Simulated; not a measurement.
**GeHO (quartet): wave-function methods side by side at scale of all distances = 2.017, cc-pVDZ**

How much of the correlation energy of GeHO (quartet) does each wave-function method recover here?

Program: an electronic-structure code, Gaussian basis. Level of theory: cc-pVDZ, core rule «outside noble gas», up to 15 orbitals frozen. These are calculated values, not measurements.

Plan: UHF; CCSD(T) on natural orbitals of UHF; CCSD(T) on UHF; BCCD(T) on natural orbitals of UHF; CISD; CCSDT(Q) on ROHF; CCSDT(Q) on UHF; CASSCF and MRCISD+Q, 5 electrons in 5 orbitals; CASSCF and NEVPT2, 5 electrons in 5 orbitals; CASSCF and MRCISD+Q, 11 electrons in 9 orbitals; CASSCF and NEVPT2, 11 electrons in 9 orbitals.

31 further runs of the same task are left out: 2 for a known fault of the program, 23 that didn't finish, 6 set aside as unsound or not needed.

### 1 What is computed

The geometry derives from a PBE0/def2-TZVP stationary point (not a proven minimum). All distances are scaled together. No spin-orbit coupling is included. The filled d shell of Ge may be among the frozen orbitals whatever the setting's name suggests; the logs give the count.

3 atoms, charge 0, spin multiplicity 4.

Atoms are counted from 1 here; the program's logs count them from 0.

No contacts short enough for the rule that draws bonds.

In the tables R marks a restricted open-shell determinant and U an unrestricted one; 'pair' is the active space of 5 electrons in 5 orbitals; 'valence' is the active space of 11 electrons in 9 orbitals; energies count from the table's Hartree-Fock row.

### 2 UHF

The input, in.yaml:

```yaml
crystal:
  periodic: [false, false, false]
  atoms:
    - {symbol: Ge, position_ang: [0.000000, -0.075719, 0.649465]}
    - {symbol: O, position_ang: [0.000000, 0.173817, -3.083914]}
    - {symbol: H, position_ang: [0.000000, 2.697822, 2.146611]}
basis:
  gaussian: {orbitals: cc-pVDZ}
magnetization: {spin_polarized: true, initial_magnetization: 3}
hamiltonian: {xc: hf}
output: {orbitals: {seedname: orbitals}}
```

On the command line:

```console
$ dft run in.yaml --threads 1 --pin off --events-out ev --progress --plain --max-ram 2393MiB
```

Standard output (excerpt; [...] marks lines left out):

```text
Functional definition: HF
  name "HF"
  cite "Fock, Z. Phys. 61, 126 (1930) doi:10.1007/BF01340294"
  parent pbe
[...]
503 factors; integrals over basis functions are off by at most 2.1e-4 eV
[...]
mean field -58520.46100242 eV, -2150.5872752456 hartree, gradient 8.3e-6 eV, S^2 4.693494; 8 other end points of the search recorded, 0 dependent functions left out
reference -58520.46100242 eV, -2150.5872752456 hartree; 22, 19 occupied and 24, 27 virtual orbitals, 503 factors
Total energy: -58520.46100242 eV, -2150.5872752456 hartree
```

Wall time 6 s (1 thread of Arm Neoverse V1, shared host).

From the report: ⟨S²⟩ of the determinant 4.693 (pure quartet: 3.75). The determinant is far from a pure spin state, so its energy mixes those of several spin states (harmless only where they are near-degenerate, as at dissociation).

### 3 CCSD(T) on natural orbitals of UHF

Edit in.yaml of step 2 so:

```diff
@@ -8,4 +8,3 @@
   gaussian: {orbitals: cc-pVDZ}
-magnetization: {spin_polarized: true, initial_magnetization: 3}
-hamiltonian: {xc: hf}
-output: {orbitals: {seedname: orbitals}}
+magnetization: {spin_polarized: false, initial_magnetization: 3}
+correlation: {method: ccsd_t, electrons: outside_noble_gas}
```

Launched as before.

Standard output (excerpt; [...] marks lines left out):

```text
Functional definition: HF
  name "HF"
  cite "Fock, Z. Phys. 61, 126 (1930) doi:10.1007/BF01340294"
  parent pbe
[...]
503 factors; integrals over basis functions are off by at most 2.1e-4 eV
[...]
mean field -58518.59334897 eV, -2150.5186402474 hartree, gradient 2.4e-6 eV, S^2 3.750000; 33 other end points of the search recorded, 0 dependent functions left out
[...]
determinant -58518.59334897 eV, -2150.5186402474 hartree, with singles and doubles -58524.00762415 eV, -2150.7176111903 hartree
determinant -58518.54362219 eV, -2150.5168128221 hartree, with singles and doubles -58523.86113542 eV, -2150.7122278289 hartree
determinant -58518.52802674 eV, -2150.5162396997 hartree, with singles and doubles -58523.94413065 eV, -2150.7152778472 hartree
determinant -58518.51515564 eV, -2150.5157666956 hartree, with singles and doubles -58523.93722635 eV, -2150.7150241190 hartree
[...]
determinant -58517.76096772 eV, -2150.4880508007 hartree, with singles and doubles -58525.09146443 eV, -2150.7574415861 hartree
determinant -58517.76096772 eV, -2150.4880508007 hartree, with singles and doubles -58525.19401584 eV, -2150.7612102809 hartree
the reference fills the natural orbitals of an unrestricted determinant, so it is not stationary
unrestricted determinant -58520.46100242 eV, -2150.5872752456 hartree, S^2 4.6935
15 core orbitals not correlated: weight in the atoms' cores, before any rotation towards them, 1.000 or more for the frozen orbitals, at most 0.000 for the correlated occupied ones
reference -58517.76096772 eV, -2150.4880508007 hartree; 7, 4 occupied and 24, 27 virtual orbitals, 503 factors
second order -5.51164906 eV of doubles, -0.65012485 eV of singles
cycle   1  -7.43305008 eV  change   -2.0e-6 eV  update   4.3e-6
cycle   2  -7.43304948 eV  change    6.0e-7 eV  update   3.9e-6
perturbative correction -0.19821037 eV, -0.0072840967 hartree
WARN: these amplitudes may be one of several solutions (largest doubles amplitude 0.38, level shift 4.05 eV)
Total energy: -58525.39222757 eV, -2150.7684944274 hartree
```

Run time: 75 s. Hardware: 1 thread of Arm Neoverse V1, shared host.

From the report: correlation -7.6313 eV; T1 0.091; largest double amplitude 0.38. The report flags that the cluster equations may have other roots.

### 4 CCSD(T) on UHF

Edit in.yaml of step 3 so:

```diff
@@ -8,3 +8,3 @@
   gaussian: {orbitals: cc-pVDZ}
-magnetization: {spin_polarized: false, initial_magnetization: 3}
+magnetization: {spin_polarized: true, initial_magnetization: 3}
 correlation: {method: ccsd_t, electrons: outside_noble_gas}
```

Launched as before.

Standard output (excerpt; [...] marks lines left out):

```text
Functional definition: HF
  name "HF"
  cite "Fock, Z. Phys. 61, 126 (1930) doi:10.1007/BF01340294"
  parent pbe
[...]
503 factors; integrals over basis functions are off by at most 2.1e-4 eV
[...]
mean field -58520.46100242 eV, -2150.5872752456 hartree, gradient 3.2e-8 eV, S^2 4.693494; 42 other end points of the search recorded, 0 dependent functions left out
determinant -58520.46100242 eV, -2150.5872752456 hartree, with singles and doubles -58525.25657693 eV, -2150.7635093583 hartree
determinant -58520.39667904 eV, -2150.5849114053 hartree, with singles and doubles -58525.19003831 eV, -2150.7610641092 hartree
determinant -58520.39643256 eV, -2150.5849023474 hartree, with singles and doubles -58525.18997559 eV, -2150.7610618044 hartree
determinant -58520.38175917 eV, -2150.5843631101 hartree, with singles and doubles -58525.18328574 eV, -2150.7608159569 hartree
[...]
determinant -58520.02585630 eV, -2150.5712839210 hartree, with singles and doubles -58524.94791264 eV, -2150.7521661549 hartree
determinant -58519.96788490 eV, -2150.5691535110 hartree, with singles and doubles -58524.76035791 eV, -2150.7452736460 hartree
determinant -58519.96160480 eV, -2150.5689227217 hartree, with singles and doubles -58524.75108662 eV, -2150.7449329321 hartree
determinant -58518.62753452 eV, -2150.5198965431 hartree, with singles and doubles -58525.12469367 eV, -2150.7586627379 hartree
15 core orbitals not correlated: weight in the atoms' cores, before any rotation towards them, 1.000 or more for the frozen orbitals, at most 0.000 for the correlated occupied ones
reference -58520.46100242 eV, -2150.5872752456 hartree; 7, 4 occupied and 24, 27 virtual orbitals, 503 factors
second order -3.91484877 eV of doubles, -0.00000000 eV of singles
cycle   1  -4.82647833 eV  change   -1.3e-6 eV  update   9.1e-6
perturbative correction -0.06137025 eV, -0.0022553149 hartree
Total energy: -58525.34885099 eV, -2150.7669003675 hartree
```

It took 61 s on 1 thread of Arm Neoverse V1, shared host.

From the report: ⟨S²⟩ of the determinant 4.693 (pure quartet: 3.75); correlation -4.8878 eV; T1 0.028; largest double amplitude 0.14. The determinant is far from a pure spin state, so its energy mixes those of several spin states (harmless only where they are near-degenerate, as at dissociation).

### 5 BCCD(T) on natural orbitals of UHF

Edit in.yaml of step 4 so:

```diff
@@ -8,3 +8,3 @@
   gaussian: {orbitals: cc-pVDZ}
-magnetization: {spin_polarized: true, initial_magnetization: 3}
-correlation: {method: ccsd_t, electrons: outside_noble_gas}
+magnetization: {spin_polarized: false, initial_magnetization: 3}
+correlation: {method: bccd_t, electrons: outside_noble_gas}
```

The command is unchanged.

Standard output (excerpt; [...] marks lines left out):

```text
Functional definition: HF
  name "HF"
  cite "Fock, Z. Phys. 61, 126 (1930) doi:10.1007/BF01340294"
  parent pbe
[...]
503 factors; integrals over basis functions are off by at most 2.1e-4 eV
[...]
mean field -58518.59334897 eV, -2150.5186402474 hartree, gradient 2.4e-6 eV, S^2 3.750000; 33 other end points of the search recorded, 0 dependent functions left out
[...]
determinant -58518.59334897 eV, -2150.5186402474 hartree, with singles and doubles -58524.00762415 eV, -2150.7176111903 hartree
determinant -58518.54362219 eV, -2150.5168128221 hartree, with singles and doubles -58523.86113542 eV, -2150.7122278289 hartree
determinant -58518.52802674 eV, -2150.5162396997 hartree, with singles and doubles -58523.94413065 eV, -2150.7152778472 hartree
determinant -58518.51515564 eV, -2150.5157666956 hartree, with singles and doubles -58523.93722635 eV, -2150.7150241190 hartree
[...]
determinant -58517.76096772 eV, -2150.4880508007 hartree, with singles and doubles -58525.09146443 eV, -2150.7574415861 hartree
determinant -58517.76096772 eV, -2150.4880508007 hartree, with singles and doubles -58525.19401584 eV, -2150.7612102809 hartree
the reference fills the natural orbitals of an unrestricted determinant, so it is not stationary
unrestricted determinant -58520.46100242 eV, -2150.5872752456 hartree, S^2 4.6935
15 core orbitals not correlated: weight in the atoms' cores, before any rotation towards them, 1.000 or more for the frozen orbitals, at most 0.000 for the correlated occupied ones
reference -58517.76096772 eV, -2150.4880508007 hartree; 7, 4 occupied and 24, 27 virtual orbitals, 503 factors
second order -5.51164906 eV of doubles, -0.65012485 eV of singles
cycle   1  -7.53848996 eV  change   -1.1e-1 eV  update   3.9e-2
[...]
cycle  55  -7.51505802 eV  change   -4.3e-7 eV  update   8.3e-6
perturbative correction -0.06860588 eV, -0.0025212195 hartree
WARN: these amplitudes may be one of several solutions (largest doubles amplitude 0.18, level shift 4.05 eV)
Total energy: -58525.34463162 eV, -2150.7667453085 hartree
```

Wall time 77 s (1 thread of Arm Neoverse V1, shared host).

From the report: correlation -7.5837 eV; largest double amplitude 0.18. The report flags that the cluster equations may have other roots.

### 6 CISD

Edit in.yaml of step 5 so:

```diff
@@ -9,2 +9,2 @@
 magnetization: {spin_polarized: false, initial_magnetization: 3}
-correlation: {method: bccd_t, electrons: outside_noble_gas}
+correlation: {active_space: {ras: {orbitals: [4, 3, 24], electrons: 11, max_holes: 2, max_particles: 2}, fixed_orbitals: true}}
```

Launched as before.

Standard output (excerpt; [...] marks lines left out):

```text
Functional definition: HF
  name "HF"
  cite "Fock, Z. Phys. 61, 126 (1930) doi:10.1007/BF01340294"
  parent pbe
[...]
503 factors; integrals over basis functions are off by at most 2.1e-4 eV
[...]
mean field -58518.59334897 eV, -2150.5186402474 hartree, gradient 2.4e-6 eV, S^2 3.750000; 23 other end points of the search recorded, 0 dependent functions left out
reference -58518.59334897 eV, -2150.5186402474 hartree; 22, 19 occupied and 24, 27 virtual orbitals, 503 factors
state -58523.50901741 eV, -2150.6992877307 hartree
Total energy: -58523.50901741 eV, -2150.6992877307 hartree
```

Wall time 18 s (1 thread of Arm Neoverse V1, shared host).

From the report: 62,067 determinants.

### 7 CCSDT(Q) on ROHF

Edit in.yaml of step 6 so:

```diff
@@ -9,2 +9,2 @@
 magnetization: {spin_polarized: false, initial_magnetization: 3}
-correlation: {active_space: {ras: {orbitals: [4, 3, 24], electrons: 11, max_holes: 2, max_particles: 2}, fixed_orbitals: true}}
+correlation: {method: ccsdt_q, electrons: outside_noble_gas}
```

Launched as before.

Standard output (excerpt; [...] marks lines left out):

```text
Functional definition: HF
  name "HF"
  cite "Fock, Z. Phys. 61, 126 (1930) doi:10.1007/BF01340294"
  parent pbe
[...]
784 factors; integrals over basis functions are off by at most 2.1e-7 eV
[...]
mean field -58518.59337786 eV, -2150.5186413091 hartree, gradient 1.3e-6 eV, S^2 3.750000; 33 other end points of the search recorded, 0 dependent functions left out
[...]
determinant -58518.59337786 eV, -2150.5186413091 hartree, with singles and doubles -58524.00766051 eV, -2150.7176125264 hartree
determinant -58518.54366756 eV, -2150.5168144892 hartree, with singles and doubles -58523.86121907 eV, -2150.7122309029 hartree
determinant -58518.52804280 eV, -2150.5162402898 hartree, with singles and doubles -58523.94422882 eV, -2150.7152814549 hartree
determinant -58518.51519395 eV, -2150.5157681034 hartree, with singles and doubles -58523.93726988 eV, -2150.7150257187 hartree
[...]
determinant -58517.72511730 eV, -2150.4867333219 hartree, with singles and doubles -58525.01781712 eV, -2150.7547350971 hartree
determinant -58517.72511730 eV, -2150.4867333219 hartree, with singles and doubles -58525.11928089 eV, -2150.7584638222 hartree
unrestricted determinant -58520.46103693 eV, -2150.5872765141 hartree, S^2 4.6935
15 core orbitals not correlated: weight in the atoms' cores, before any rotation towards them, 1.000 or more for the frozen orbitals, at most 0.000 for the correlated occupied ones
reference -58518.34072377 eV, -2150.5093564426 hartree; 7, 4 occupied and 24, 27 virtual orbitals, 784 factors
second order -4.87035485 eV of doubles, -0.15210865 eV of singles
cycle   1  -6.78020973 eV  change    7.1e-7 eV  update   5.7e-2
[...]
cycle 126  -7.00353455 eV  change   -9.3e-8 eV  update   1.1e-6
perturbative correction -0.01011626 eV, -0.0003717659 hartree
WARN: these amplitudes may be one of several solutions (largest doubles amplitude 0.52, level shift 1.49 eV)
Total energy: -58525.35437459 eV, -2150.7671033562 hartree
```

Wall time 2.2 min (1 thread of Arm Neoverse V1, shared host); peak memory 0.33 GiB.

From the report: correlation -7.0137 eV; T1 0.083; largest double amplitude 0.52. The report flags that the cluster equations may have other roots.

### 8 CCSDT(Q) on UHF

Edit in.yaml of step 7 so:

```diff
@@ -8,3 +8,3 @@
   gaussian: {orbitals: cc-pVDZ}
-magnetization: {spin_polarized: false, initial_magnetization: 3}
+magnetization: {spin_polarized: true, initial_magnetization: 3}
 correlation: {method: ccsdt_q, electrons: outside_noble_gas}
```

Launched as before.

Standard output (excerpt; [...] marks lines left out):

```text
Functional definition: HF
  name "HF"
  cite "Fock, Z. Phys. 61, 126 (1930) doi:10.1007/BF01340294"
  parent pbe
[...]
784 factors; integrals over basis functions are off by at most 2.1e-7 eV
[...]
mean field -58520.46103693 eV, -2150.5872765141 hartree, gradient 1.3e-6 eV, S^2 4.693495; 41 other end points of the search recorded, 0 dependent functions left out
determinant -58520.46103693 eV, -2150.5872765141 hartree, with singles and doubles -58525.25660945 eV, -2150.7635105537 hartree
determinant -58520.39671325 eV, -2150.5849126622 hartree, with singles and doubles -58525.19008793 eV, -2150.7610659328 hartree
determinant -58520.39646658 eV, -2150.5849035976 hartree, with singles and doubles -58525.19000691 eV, -2150.7610629552 hartree
determinant -58520.38178113 eV, -2150.5843639170 hartree, with singles and doubles -58525.18330568 eV, -2150.7608166897 hartree
[...]
determinant -58519.96791307 eV, -2150.5691545463 hartree, with singles and doubles -58524.76040386 eV, -2150.7452753344 hartree
determinant -58519.96162781 eV, -2150.5689235672 hartree, with singles and doubles -58524.75111552 eV, -2150.7449339942 hartree
determinant -58518.62752518 eV, -2150.5198962000 hartree, with singles and doubles -58525.12470195 eV, -2150.7586630422 hartree
15 core orbitals not correlated: weight in the atoms' cores, before any rotation towards them, 1.000 or more for the frozen orbitals, at most 0.000 for the correlated occupied ones
reference -58520.46103693 eV, -2150.5872765141 hartree; 7, 4 occupied and 24, 27 virtual orbitals, 784 factors
second order -3.91485726 eV of doubles, -0.00000000 eV of singles
cycle   1  -4.55475994 eV  change   -6.4e-1 eV  update   6.0e-2
[...]
cycle   2  -4.96548095 eV  change    5.6e-8 eV  update   5.1e-7
perturbative correction -0.00715414 eV, -0.0002629096 hartree
Total energy: -58525.43367202 eV, -2150.7700174831 hartree
```

Wall time 2.1 min (1 thread of Arm Neoverse V1, shared host); peak memory 0.32 GiB.

From the report: ⟨S²⟩ of the determinant 4.693 (pure quartet: 3.75); correlation -4.9726 eV; T1 0.056; largest double amplitude 0.33. The determinant is far from a pure spin state, so its energy mixes those of several spin states (harmless only where they are near-degenerate, as at dissociation).

### 9 CASSCF and MRCISD+Q, 5 electrons in 5 orbitals

Edit in.yaml of step 8 so:

```diff
@@ -8,3 +8,3 @@
   gaussian: {orbitals: cc-pVDZ}
-magnetization: {spin_polarized: true, initial_magnetization: 3}
-correlation: {method: ccsdt_q, electrons: outside_noble_gas}
+magnetization: {spin_polarized: false, initial_magnetization: 3}
+correlation: {method: fic_mrcisd_q, electrons: outside_noble_gas, active_space: {window: {electrons: 5, orbitals: 5}}}
```

The command is unchanged.

Standard output (excerpt; [...] marks lines left out):

```text
Functional definition: HF
  name "HF"
  cite "Fock, Z. Phys. 61, 126 (1930) doi:10.1007/BF01340294"
  parent pbe
[...]
503 factors; integrals over basis functions are off by at most 2.1e-4 eV
[...]
mean field -58518.59334897 eV, -2150.5186402474 hartree, gradient 2.4e-6 eV, S^2 3.750000; 23 other end points of the search recorded, 0 dependent functions left out
reference -58518.59334897 eV, -2150.5186402474 hartree; 22, 19 occupied and 24, 27 virtual orbitals, 503 factors
state -58520.39040259 eV, -2150.5846807499 hartree
contracted CI cycle   1: correlation 0.00000000 eV, 0.0000000000 hartree, residual 2.11e1 eV
contracted CI cycle   2: correlation -4.64419626 eV, -0.1706710647 hartree, residual 1.83e0 eV
contracted CI cycle   3: correlation -4.70441874 eV, -0.1728841999 hartree, residual 3.93e-1 eV
[...]
contracted CI cycle  10: correlation -5.04828657 eV, -0.1855211097 hartree, residual 9.70e-3 eV
contracted CI cycle  11: correlation -5.04829156 eV, -0.1855212930 hartree, residual 1.29e-2 eV
contracted CI cycle  12: correlation -5.04829678 eV, -0.1855214849 hartree, residual 9.27e-3 eV
contracted CI cycle  13: correlation -5.04829825 eV, -0.1855215388 hartree, residual 3.57e-3 eV
contracted CI cycle  14: correlation -5.04829868 eV, -0.1855215548 hartree, residual 3.01e-3 eV
contracted CI cycle  15: correlation -5.04829901 eV, -0.1855215666 hartree, residual 1.93e-3 eV
contracted CI cycle  16: correlation -5.04829909 eV, -0.1855215698 hartree, residual 9.59e-4 eV
state -58517.19319892 eV, -2150.4671856822 hartree; corrected -58522.87025727 eV, -2150.6758137285 hartree
state -58520.39040259 eV, -2150.5846807499 hartree; corrected -58525.45414307 eV, -2150.7707697801 hartree
the orbitals are reached from a further start. From the first start the search ends at -58520.15510469 eV, -2150.5760337114 hartree
Total energy: -58525.45414307 eV, -2150.7707697801 hartree
```

Run time: 24 s. Hardware: 1 thread of Arm Neoverse V1, shared host.

From the report: 13 determinants; active occupations 1.46, 1.00, 1.00, 1.00, 0.54.

### 10 CASSCF and NEVPT2, 5 electrons in 5 orbitals

Edit in.yaml of step 9 so:

```diff
@@ -9,2 +9,2 @@
 magnetization: {spin_polarized: false, initial_magnetization: 3}
-correlation: {method: fic_mrcisd_q, electrons: outside_noble_gas, active_space: {window: {electrons: 5, orbitals: 5}}}
+correlation: {method: sc_nevpt2, electrons: outside_noble_gas, active_space: {window: {electrons: 5, orbitals: 5}}}
```

Launched as before.

Standard output (excerpt; [...] marks lines left out):

```text
Functional definition: HF
  name "HF"
  cite "Fock, Z. Phys. 61, 126 (1930) doi:10.1007/BF01340294"
  parent pbe
[...]
503 factors; integrals over basis functions are off by at most 2.1e-4 eV
[...]
mean field -58518.59334897 eV, -2150.5186402474 hartree, gradient 2.4e-6 eV, S^2 3.750000; 23 other end points of the search recorded, 0 dependent functions left out
reference -58518.59334897 eV, -2150.5186402474 hartree; 22, 19 occupied and 24, 27 virtual orbitals, 503 factors
state -58520.39040259 eV, -2150.5846807499 hartree
state -58520.39040259 eV, -2150.5846807499 hartree; corrected -58524.55226016 eV, -2150.7376261945 hartree
state -58520.15510480 eV, -2150.5760337157 hartree
state -58520.15510480 eV, -2150.5760337157 hartree; corrected -58524.29851042 eV, -2150.7283010637 hartree
state -58520.39040259 eV, -2150.5846807499 hartree; corrected -58524.55226016 eV, -2150.7376261945 hartree
state -58517.19319892 eV, -2150.4671856822 hartree
state -58517.19319892 eV, -2150.4671856822 hartree; corrected -58521.46730972 eV, -2150.6242563570 hartree
state -58520.39040259 eV, -2150.5846807499 hartree; corrected -58524.55226016 eV, -2150.7376261945 hartree
the orbitals are reached from a further start. From the first start the search ends at -58520.15510469 eV, -2150.5760337114 hartree
Total energy: -58524.55226016 eV, -2150.7376261945 hartree
```

It took 23 s on 1 thread of Arm Neoverse V1, shared host.

From the report: 13 determinants; active occupations 1.46, 1.00, 1.00, 1.00, 0.54.

[end of part 1 of 2]
